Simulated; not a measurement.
**Ge: a listed cell, distorted in several ways**

How do energy, forces, pressure and gap of Ge change under further strains and shifts, other functionals? Each case is one self-consistent run.

Computed with an electronic-structure code (DFT PBEsol, scalar-relativistic, plane waves, PAW, unless a step's input says otherwise).

### Step 1. The starting structure

Symmetry: Cmmm, No. 65, orthorhombic system. Conventional cell: a = 2.794 Å, b = 5.201 Å, c = 2.698 Å, α = 90.00°, β = 90.00°, γ = 90.00°. Around Ge (site symmetry mmm) lie 8 Ge at 2.70 to 2.95 Å.

Structure file:

```cif
data_structure
_symmetry_space_group_name_H-M 'Cmmm'
_symmetry_Int_Tables_number 65
_cell_length_a 2.7943
_cell_length_b 5.2010
_cell_length_c 2.6982
_cell_angle_alpha 90.000
_cell_angle_beta 90.000
_cell_angle_gamma 90.000
_cell_volume 39.21
loop_
_atom_site_label
_atom_site_type_symbol
_atom_site_symmetry_multiplicity
_atom_site_Wyckoff_symbol
_atom_site_fract_x
_atom_site_fract_y
_atom_site_fract_z
_atom_site_occupancy
Ge1 Ge 2 b 0.50000 0.00000 0.00000 1
```

The structure comes from the Materials Project (structure only).

### Step 2. A change within a subgroup

The change: strain xx, yy, zz, yz, xz, xy = -0.1, -4.0, -2.2, +0.0, +0.0, +0.0 %.

input.yaml

```yaml
crystal:
  lattice:
    - [1.3966519357, -2.4970604398, 0.0]
    - [1.3949355952, 2.4961383215, 0.0]
    - [0.0, 0.0, 2.6388969003]
  atoms:
    - { symbol: Ge, position: [0.5, 0.5, 0.0] }
basis:
  ecutwfc: 420
kpoints:
  mp_grid: { grid: [16, 16, 14] }
hamiltonian:
  xc: pbesol
scf:
  occupations: { method: gaussian, width: 0.1 }
output:
  forces: true
  stress: true
  eigenvalues: true
  write_density: true
  write_potential: true
  elf: true
  volumetric_format: npy
```

Run with:

```console
> dft run input.yaml --threads 1 --pin off --max-ram 1331MiB --backend cpu --events-out ev --progress --plain --runs-dir out
```

The program printed:

```text
Warning: RAYON_NUM_THREADS=1 ignored (pool sized by the plan → 1); use --threads N
Engine: dft, x86_64-unknown-linux-gnu
Pseudopotentials: kind: paw
Pseudopotential: Ge, paw, valence charge 14, recommended cutoff 420 eV (normal), Ge.paw
Functional definition: PBEsol
  exchange = pbesol_x
  correlation = pbesol_c
Crystal: 1 atoms, lattice volume = 18.392 Å³
Basis set: ecut = 420 eV, 373 PW (Γ), exchange–correlation on 40×40×36 points (8 copies of the dense FFT grid, shifted against one another)
Bands: 11, of which v1, the nominal top of the filled ones, is band 7 counted from 1 (6 counted from 0)
Symmetry: 4 space group operations
Space group: P2/m (ITA 10), of the structure as read, at distance tolerance 2.6e-5 Å
k-points: 1040 of 3584
Non-local potential: Ge, projectors of the file, l = 0: 2, l = 1: 2, l = 2: 3, l = 3: 1
PAW form: soft (Blöchl's): semilocal exchange-correlation on the pseudo side does not see the compensation charge
PAW frozen core: Ge, regenerated for the run's functional, and the local potential with it (the file was generated under x = pbe(κ = 0.804, μ = 0.2195149727645171), c = pbe(β = 0.06672455060314922))
PAW one-centre angular grid: Ge, 590 points (default); XC on 64 Gauss nodes
Initial density: superposition of atomic densities (neutral atoms: chi_scale 0, normalization atom), corrected by the library's trained network
Initial wavefunctions: pseudopotential atomic-orbital guess
Functional: x = pbesol(κ = 0.804, μ = 0.12345679012345678), c = pbesol(β = 0.046)
SCF iter   1: F=—  HF=-4253.317027 eV  |F-HF|=—  |Δ(HF+E_count)|=         —  Δρ=2.23e-3  dr2=4.10e-4  ethr=1.77e-3  ⟨swp⟩=5.1  Hψ=65461  notcnv=0
preconditioner: auto → none  [metal: Δε(μ)=0.024 eV  Ē_g=27.255 eV  σ=0.100 eV  W_gap=0.13  n_scr=8 (ndim 8)  ℏωp=32.4 eV  f_vac=0.000  D(μ)=0.48/eV (n_scr^D=0)  sad-step TF]
SCF iter   2: F=—  HF=-4253.316593 eV  |F-HF|=—  |Δ(HF+E_count)|=   4.33e-4  Δρ=1.01e-3  dr2=1.16e-4  ethr=2.93e-6  ⟨swp⟩=2.0  Hψ=25769  notcnv=0
SCF iter   3: F=—  HF=-4253.316593 eV  |F-HF|=—  |Δ(HF+E_count)|=   8.27e-7  Δρ=3.99e-4  dr2=1.70e-5  ethr=8.31e-7  ⟨swp⟩=1.0  Hψ=11289  notcnv=0
SCF iter   4: F=—  HF=-4253.316599 eV  |F-HF|=—  |Δ(HF+E_count)|=   6.21e-6  Δρ=2.45e-5  dr2=3.99e-8  ethr=1.21e-7  ⟨swp⟩=1.2  Hψ=11888  notcnv=0
iter 5 did not close the SCF: its close was put off for the readings that it lacked (scf_convergence_deferred on its scf_iter line)
SCF iter   5: F=-4253.316599 eV  HF=-4253.316599 eV  |F-HF|=5.79e-10  |Δ(HF+E_count)|=   1.63e-8  Δρ=2.89e-6  dr2=8.76e-10  ethr=2.85e-10  ⟨swp⟩=2.0  Hψ=18595  notcnv=0
SCF iter   6: F=-4253.316599 eV  HF=-4253.316599 eV  |F-HF|=7.64e-11  |Δ(HF+E_count)|=  7.68e-10  Δρ=5.07e-7  dr2=5.57e-11  ethr=6.26e-12  ⟨swp⟩=4.3  Hψ=51540  notcnv=0
SCF 1 converged in 6 iterations: F = -4253.316599 eV  dr2 = 5.57e-11
SCF converged after 6 iterations
Free energy (F): -4253.316599 eV
Harris-Foulkes:  -4253.316599 eV  (|F-HF|=7.64e-11)
Internal energy: -4253.314177 eV  (E = F + TS)
E sigma→0 (E₀):  -4253.315388 eV
Entropy (-TS):   -0.002421 eV (-2.421 meV/atom)
Fermi energy:    11.171164 eV
--- Per-component energies (eV) ---
  E_band       = -111.140829
  E_kinetic    = 111.160877
  E_local      = -2137.892855  (includes V_loc(G=0)·N_el)
  E_nonlocal   = 417.942770
  E_hartree    = 935.846188
  E_xc         = -75.302078
  E_vxc        = -65.092538  (∫ρ·V_xc dr)
  E_paw        = -1976.785551  (= ΣΔE_a)
  E_vpaw       = -308.952184  (= ΣTr[D̂ρ^β])
  E_aug_tail   = 0.000336  (compensation charges beyond the density's cutoff)
  E_ewald      = -1529.201801
  E_core_change = 0.917936  (= ΣΔE_core)
  E_smearing   = -0.002421  (= −TS)
  E_closure    = 0.000000  (closes the sum)
  Σ components = -4253.316599   (vs F -4253.316599, Δ=0.00e0)
--- Forces (eV/Å), atoms counted from 1 ---
  atom   1  Ge     0.00000000     0.00000000     0.00000000
  max |Σ_I F_I| component: 0.00e0 eV/Å
--- Stress (GPa, compression-positive) ---
       -0.166803      -0.011207       0.000000
       -0.011207      -0.000061       0.000000
        0.000000       0.000000       0.078497
  P = ⅓ Tr σ = -0.0295 GPa (-0.295 kbar)
--- Band table (eV; the first three rows and the last of 1040) ---
  k-point 0: bands = ["-13.5802", "-13.4858", "-13.4589", "-13.3156", "-13.3093", "-2.2116", "18.2313", "19.2785", "19.9353", "21.6212", "24.7913"]
  k-point 1: bands = ["-13.5684", "-13.4852", "-13.4583", "-13.3197", "-13.3133", "-2.1050", "16.6391", "19.3833", "20.0403", "23.1531", "24.9281"]
  k-point 2: bands = ["-13.5357", "-13.4833", "-13.4567", "-13.3311", "-13.3245", "-1.7856", "14.1655", "19.6918", "20.3496", "24.7619", "25.5210"]
  k-point 1039: bands = ["-13.5102", "-13.4839", "-13.4070", "-13.3300", "-13.2331", "7.1429", "8.6718", "9.0047", "14.4067", "19.0599", "24.4121"]
```

Run time: 38 s. Hardware: 1 thread of an x86-64 CPU, shared host; peak memory 0.5 GiB.

Axes a, b and c in the maps are those of this run's conventional cell (a, b, c = 2.792, 4.993, 2.639 Å).

Density in a lattice plane of the grid's cell (edges 2.79 and 4.99 Å, at 0.000 of the third edge), which holds Ge.

Ten even steps from '0' (0.19 e/Å³) to '9' (51.06 e/Å³):
```
00000135310000
00000001000000
00000000000000
00000000000000
00000000000000
00000000000000
00000000000000
10000000000000
53100000000013
96100000000016
53100000000013
10000000000000
00000000000000
00000000000000
00000000000000
00000000000000
00000000000000
00000001000000
00000135310000
00000169610000
```
Columns run along the first of these edges and rows up along the second, over one cell in 14 and 20 even steps from the bottom left corner. Atoms in the plane (fractional): Ge at (0.00, 0.50), Ge at (0.50, 1.00).

ELF in the same plane.

Values, 12 rows by 6 columns:
```
0.44 0.42 0.25 0.08 0.25 0.42
0.38 0.44 0.42 0.39 0.42 0.44
0.43 0.44 0.44 0.43 0.44 0.44
0.39 0.42 0.44 0.38 0.44 0.42
0.08 0.25 0.42 0.44 0.42 0.25
0.25 0.11 0.41 0.48 0.41 0.11
0.08 0.25 0.42 0.44 0.42 0.25
0.39 0.42 0.44 0.38 0.44 0.42
0.43 0.44 0.44 0.43 0.44 0.44
0.38 0.44 0.42 0.39 0.42 0.44
0.44 0.42 0.25 0.08 0.25 0.42
0.48 0.41 0.11 0.25 0.11 0.41
```
Columns run along the first of these edges and rows up along the second, over one cell in 6 and 12 even steps from the bottom left corner. Atoms in the plane (fractional): Ge at (0.00, 0.50), Ge at (0.50, 1.00).

Both are smooth fields of the valence electrons: close to the nuclei they are not physical.

Maxima of ELF outside the ion cores: 0.66 on the Ge–Ge line, 1.3 Å from Ge.

### Step 3. Another functional, on a distorted cell: PBE

What differs from the listed cell: strain xx, yy, zz, yz, xz, xy = -3.0, -3.0, -3.0, +0.0, +0.0, +0.0 %.

input.yaml

```yaml
crystal:
  lattice:
    - [1.354605813, -2.5213302878, 0.0]
    - [1.354605813, 2.5213302878, 0.0]
    - [0.0, 0.0, 2.616069866]
  atoms:
    - { symbol: Ge, position: [0.5, 0.5, 0.0] }
basis:
  ecutwfc: 420
kpoints:
  mp_grid: { grid: [16, 16, 16] }
hamiltonian:
  xc: pbe
scf:
  occupations: { method: gaussian, width: 0.1 }
output:
  forces: true
  stress: true
  eigenvalues: true
```

Run with:

```console
> dft run input.yaml --threads 1 --pin off --max-ram 1331MiB --backend cpu --events-out ev --progress --plain --runs-dir out
```

The program printed, cut to the lines that bear on the results:

```text
Warning: RAYON_NUM_THREADS=1 ignored (pool sized by the plan → 1); use --threads N
[...]
[... 2 set-up lines as earlier in the session ...]
Functional definition: PBE
[...]
Crystal: 1 atoms, lattice volume = 17.870 Å³
Basis set: ecut = 420 eV, 345 PW (Γ), exchange–correlation on 40×40×36 points (8 copies of the dense FFT grid, shifted against one another)
Bands: 11, of which v1, the nominal top of the filled ones, is band 7 counted from 1 (6 counted from 0)
Symmetry: 8 space group operations
Space group: Cmmm (ITA 65), of the structure as read, at distance tolerance 2.6e-5 Å
k-points: 657 of 4096
[...]
SCF iter   1: F=—  HF=-4294.708018 eV  |F-HF|=—  |Δ(HF+E_count)|=         —  Δρ=9.62e-4  dr2=8.50e-5  ethr=1.77e-3  ⟨swp⟩=5.1  Hψ=40982  notcnv=0
[...]
SCF iter   6: F=-4294.707938 eV  HF=-4294.707938 eV  |F-HF|=5.77e-9  |Δ(HF+E_count)|=   1.78e-8  Δρ=5.97e-6  dr2=4.92e-9  ethr=2.62e-10  ⟨swp⟩=2.5  Hψ=23298  notcnv=0
[...]
SCF converged after 6 iterations
Free energy (F): -4294.707938 eV
[...]
E sigma→0 (E₀):  -4294.706980 eV
Entropy (-TS):   -0.001916 eV (-1.916 meV/atom)
Fermi energy:    11.803181 eV
[...]
--- Forces (eV/Å), atoms counted from 1 ---
  atom   1  Ge    -0.00000000     0.00000000     0.00000000
[...]
--- Stress (GPa, compression-positive) ---
        8.052942       0.000000       0.000000
        0.000000       5.192557       0.000000
        0.000000       0.000000       6.681897
  P = ⅓ Tr σ = 6.6425 GPa (66.425 kbar)
--- Band table (eV; the first three rows and the last of 657) ---
  k-point 0: bands = ["-13.0434", "-12.9565", "-12.8911", "-12.7617", "-12.7417", "-1.8668", "18.9623", "19.5967", "21.2714", "22.2703", "24.8283"]
[...]
```

Wall time 15 s (1 thread of an x86-64 CPU, shared host); peak memory 0.43 GiB.

### Step 4. Variant: dispersion d3bj, eigensolver.kind davidson

Edit input.yaml of step 3 so:

```diff
@@ -13,7 +13,9 @@
   xc: pbe
+  dispersion: d3bj
 scf:
   occupations: { method: gaussian, width: 0.1 }
+  eigensolver: { kind: davidson }
 output:
   forces: true
+  eigenvalues: true
   stress: true
-  eigenvalues: true
```

Run with:

```console
> dft run input.yaml --threads 1 --pin off --max-ram 1331MiB --backend cpu --events-out ev --progress --plain --runs-dir out
```

The program printed, cut to the lines that bear on the results:

```text
Warning: RAYON_NUM_THREADS=1 ignored (pool sized by the plan → 1); use --threads N
[...]
[... 3 set-up lines as earlier in the session ...]
[...]
Crystal: 1 atoms, lattice volume = 17.870 Å³
Basis set: ecut = 420 eV, 345 PW (Γ), exchange–correlation on 40×40×36 points (8 copies of the dense FFT grid, shifted against one another)
Bands: 11, of which v1, the nominal top of the filled ones, is band 7 counted from 1 (6 counted from 0)
[... 2 set-up lines as earlier in the session ...]
k-points: 657 of 4096
[...]
SCF iter   1: F=—  HF=-4295.080626 eV  |F-HF|=—  |Δ(HF+E_count)|=         —  Δρ=1.01e-3  dr2=9.20e-5  ethr=1.77e-3  ⟨swp⟩=7.1  Hψ=30137  notcnv=0
[...]
SCF iter   6: F=-4295.080747 eV  HF=-4295.080747 eV  |F-HF|=2.18e-11  |Δ(HF+E_count)|=  4.86e-10  Δρ=5.27e-7  dr2=2.17e-11  ethr=1.13e-11  ⟨swp⟩=3.0  Hψ=16377  notcnv=0  defer=1
the search or the solves at the SCF's close seem to have found levels that the self-consistency loop had missed (the run counts 2). By its estimate they hold under 1e-12 electrons; where the run keeps them, the occupations were computed again with them
[...]
SCF converged after 6 iterations
Free energy (F): -4295.080747 eV
[...]
E sigma→0 (E₀):  -4295.079789 eV
Entropy (-TS):   -0.001917 eV (-1.917 meV/atom)
Fermi energy:    11.803150 eV
[...]
--- Forces (eV/Å), atoms counted from 1 ---
  atom   1  Ge     0.00000000     0.00000000     0.00000000
[...]
--- Stress (GPa, compression-positive) ---
        4.652474       0.000000       0.000000
        0.000000       1.837896       0.000000
        0.000000       0.000000       3.359214
  P = ⅓ Tr σ = 3.2832 GPa (32.832 kbar)
--- Band table (eV; the first three rows and the last of 657) ---
  k-point 0: bands = ["-13.0436", "-12.9567", "-12.8913", "-12.7620", "-12.7420", "-1.8669", "18.9622", "19.5966", "21.2714", "22.2703", "24.8283"]
[...]
```

It took 20 s on 1 thread of an x86-64 CPU, shared host; peak memory 0.39 GiB.

```
    run     ending                                     energy change  pressure (GPa)  gap (eV)  force (eV/Å)  cycles  time
 step 3  converged                                                 0             6.6      0.00          0.00       6  15 s
variant  converged  -372.8 meV/atom (offset of the dispersion model)             3.3      0.00          0.00       6  20 s
```

Changing the dispersion term and solver moves the energy by -372.8 meV/atom, and the pressure goes from 6.6 to 3.3 GPa. The dispersion term adds attraction between atoms and pulls the pressure down.

### Step 5. A distortion of lower symmetry

What differs from the listed cell: strain xx, yy, zz, yz, xz, xy = +8.5, +4.0, +0.9, +0.0, +2.7, +0.0 %.

input.yaml

```yaml
crystal:
  lattice:
    - [1.5152360335, -2.7056288567, 0.0378627379]
    - [1.5152360335, 2.7056288567, 0.0378627379]
    - [0.0731220601, 0.0, 2.7214627689]
  atoms:
    - { symbol: Ge, position: [0.5, 0.5, 0.0] }
basis:
  ecutwfc: 420
kpoints:
  mp_grid: { grid: [14, 14, 14] }
hamiltonian:
  xc: pbesol
scf:
  occupations: { method: gaussian, width: 0.1 }
output:
  forces: true
  stress: true
  eigenvalues: true
  write_density: true
  write_potential: true
  elf: true
  volumetric_format: npy
```

Run with:

```console
> dft run input.yaml --threads 1 --pin off --max-ram 1331MiB --backend cpu --events-out ev --progress --plain --runs-dir out
```

The program printed, cut to the lines that bear on the results:

```text
Warning: RAYON_NUM_THREADS=1 ignored (pool sized by the plan → 1); use --threads N
[...]
[... 3 set-up lines as earlier in the session ...]
[...]
Crystal: 1 atoms, lattice volume = 22.299 Å³
Basis set: ecut = 420 eV, 433 PW (Γ), exchange–correlation on 48×48×40 points (8 copies of the dense FFT grid, shifted against one another)
Bands: 11, of which v1, the nominal top of the filled ones, is band 7 counted from 1 (6 counted from 0)
[... 1 set-up line as earlier in the session ...]
Space group: C2/m (ITA 12), of the structure as read, at distance tolerance 2.8e-5 Å
k-points: 744 of 2744
[...]
SCF iter   1: F=—  HF=-4253.160812 eV  |F-HF|=—  |Δ(HF+E_count)|=         —  Δρ=1.57e-3  dr2=4.55e-4  ethr=1.77e-3  ⟨swp⟩=5.3  Hψ=47149  notcnv=0
[...]
SCF iter   6: F=-4253.160363 eV  HF=-4253.160363 eV  |F-HF|=2.06e-10  |Δ(HF+E_count)|=   2.90e-8  Δρ=1.14e-6  dr2=1.95e-10  ethr=2.35e-10  ⟨swp⟩=5.1  Hψ=42399  notcnv=0
[...]
SCF converged after 6 iterations
Free energy (F): -4253.160363 eV
[...]
E sigma→0 (E₀):  -4253.159129 eV
Entropy (-TS):   -0.002469 eV (-2.469 meV/atom)
Fermi energy:    8.447433 eV
[...]
--- Forces (eV/Å), atoms counted from 1 ---
  atom   1  Ge     0.00000000     0.00000000    -0.00000000
[...]
--- Stress (GPa, compression-positive) ---
      -10.814008      -0.000000      -1.473207
       -0.000000     -11.712776       0.000000
       -1.473206       0.000000      -6.124032
  P = ⅓ Tr σ = -9.5503 GPa (-95.503 kbar)
--- Band table (eV; the first three rows and the last of 744) ---
  k-point 0: bands = ["-16.2142", "-16.1434", "-16.1310", "-16.0411", "-16.0350", "-3.4316", "14.4783", "14.9354", "15.7002", "18.6000", "20.4564"]
[...]
```

Wall time 24 s (1 thread of an x86-64 CPU, shared host); peak memory 0.47 GiB.

The maps below are laid out on this run's own conventional cell (a, b, c = 3.031, 5.411, 2.722 Å).

Density in a lattice plane of the grid's cell (edges 3.03 and 5.41 Å, at 0.000 of the third edge), which holds Ge.

Values in e/Å³, 12 rows by 6 columns:
```
 0.16  0.29  1.59  8.04  1.59  0.29
 0.13  0.18  0.33  0.54  0.33  0.18
 0.17  0.16  0.16  0.17  0.16  0.16
 0.54  0.33  0.18  0.13  0.18  0.33
 8.04  1.59  0.29  0.16  0.29  1.59
56.41  5.70  0.37  0.18  0.37  5.70
 8.04  1.59  0.29  0.16  0.29  1.59
 0.54  0.33  0.18  0.13  0.18  0.33
 0.17  0.16  0.16  0.17  0.16  0.16
 0.13  0.18  0.33  0.54  0.33  0.18
 0.16  0.29  1.59  8.04  1.59  0.29
 0.18  0.37  5.70 56.41  5.70  0.37
```
Columns run along the first of these edges and rows up along the second, over one cell in 6 and 12 even steps from the bottom left corner. Atoms in the plane (fractional): Ge at (0.00, 0.50), Ge at (0.50, 0.00).

ELF in the same plane.

Ten even steps from ' ' (0.02) to '@' (0.45):
```
%%@@@@@@##--  ..  --##@@@@@@
##%%@@@@%%**==--==**%%@@@@%%
**##@@@@@@@@%%%%%%@@@@@@@@##
####%%@@@@@@@@@@@@@@@@@@%%##
@@@@%%%%%%%%@@@@@@%%%%%%%%@@
@@@@@@@@@@%%######%%@@@@@@@@
%%%%@@@@@@@@##**##@@@@@@@@%%
--==**%%@@@@%%##%%@@@@%%**==
..  --##@@@@@@%%@@@@@@##--  
++  ..++%%@@@@@@@@@@%%++..  
..  --##@@@@@@%%@@@@@@##--  
--==**%%@@@@%%##%%@@@@%%**==
%%%%@@@@@@@@##**##@@@@@@@@%%
@@@@@@@@@@%%######%%@@@@@@@@
@@@@%%%%%%%%@@@@@@%%%%%%%%@@
####%%@@@@@@@@@@@@@@@@@@%%##
**##@@@@@@@@%%%%%%@@@@@@@@##
##%%@@@@%%**==--==**%%@@@@%%
%%@@@@@@##--  ..  --##@@@@@@
@@@@@@%%++..  ++  ..++%%@@@@
```
Columns run along the first of these edges and rows up along the second, over one cell in 14 and 20 even steps from the bottom left corner. Atoms in the plane (fractional): Ge at (0.00, 0.50), Ge at (0.50, 0.00).

Both are smooth fields of the valence electrons: close to the nuclei they are not physical.

Maxima of ELF outside the ion cores: 0.62 on the Ge–Ge line, 1.4 Å from Ge.

### Step 6. The same system, input altered

Edit input.yaml of step 5 so:

```diff
@@ -15,9 +15,7 @@
   occupations: { method: gaussian, width: 0.1 }
+  convergence: { dr2_threshold: 1.0e-20 }
+  max_iter: 80
 output:
   forces: true
+  eigenvalues: true
   stress: true
-  eigenvalues: true
-  write_density: true
-  write_potential: true
-  elf: true
-  volumetric_format: npy
```

Run with:

```console
> dft run input.yaml --threads 1 --pin off --max-ram 1331MiB --backend cpu --events-out ev --progress --plain --runs-dir out
```

The program printed, cut to the lines that bear on the results:

```text
Warning: RAYON_NUM_THREADS=1 ignored (pool sized by the plan → 1); use --threads N
[...]
[... 3 set-up lines as earlier in the session ...]
[...]
Crystal: 1 atoms, lattice volume = 22.299 Å³
Basis set: ecut = 420 eV, 433 PW (Γ), exchange–correlation on 48×48×40 points (8 copies of the dense FFT grid, shifted against one another)
Bands: 11, of which v1, the nominal top of the filled ones, is band 7 counted from 1 (6 counted from 0)
[... 2 set-up lines as earlier in the session ...]
k-points: 744 of 2744
[...]
SCF iter   1: F=—  HF=-4253.160812 eV  |F-HF|=—  |Δ(HF+E_count)|=         —  Δρ=1.57e-3  dr2=4.55e-4  ethr=1.77e-3  ⟨swp⟩=5.3  Hψ=47149  notcnv=0
[...]
SCF iter  11: F=-4253.160363 eV  HF=-4253.160363 eV  |F-HF|=9.09e-13  |Δ(HF+E_count)|=    0.00e0  Δρ=1.03e-11  dr2=9.15e-21  ethr=1.00e-12  ⟨swp⟩=1.3  Hψ=20358  notcnv=0
[...]
SCF converged after 11 iterations
Free energy (F): -4253.160363 eV
[...]
E sigma→0 (E₀):  -4253.159129 eV
Entropy (-TS):   -0.002469 eV (-2.469 meV/atom)
Fermi energy:    8.447430 eV
[...]
--- Forces (eV/Å), atoms counted from 1 ---
  atom   1  Ge    -0.00000000     0.00000000     0.00000000
[...]
--- Stress (GPa, compression-positive) ---
      -10.814013      -0.000000      -1.473208
       -0.000000     -11.712776       0.000000
       -1.473208       0.000000      -6.124044
  P = ⅓ Tr σ = -9.5503 GPa (-95.503 kbar)
--- Band table (eV; the first three rows and the last of 744) ---
  k-point 0: bands = ["-16.2142", "-16.1434", "-16.1310", "-16.0411", "-16.0350", "-3.4316", "14.4783", "14.9354", "15.7002", "18.6000", "20.4564"]
[...]
```

Wall time 28 s (1 thread of an x86-64 CPU, shared host); peak memory 0.48 GiB.

### Step 7. A look at that input

The run converged and reported no error. That alone doesn't make the input a sound one.

Look at the input: scf.convergence.dr2_threshold is 1.0e-20. What could go wrong: threshold needlessly tight. Here it did no harm, as the sound run's energy shows (within 1 meV an atom).

The way back: delete scf.convergence.dr2_threshold (the default then holds).

```
    run     ending  energy change  pressure (GPa)  gap (eV)  force (eV/Å)  cycles  time
 step 5  converged              0            -9.6      0.00          0.00       6  24 s
altered  converged   0.0 meV/atom            -9.6      0.00          0.00      11  28 s
```

With the changed convergence setting the energy agrees within 0.5 meV/atom.

(Part 1 of 2 ends here.)
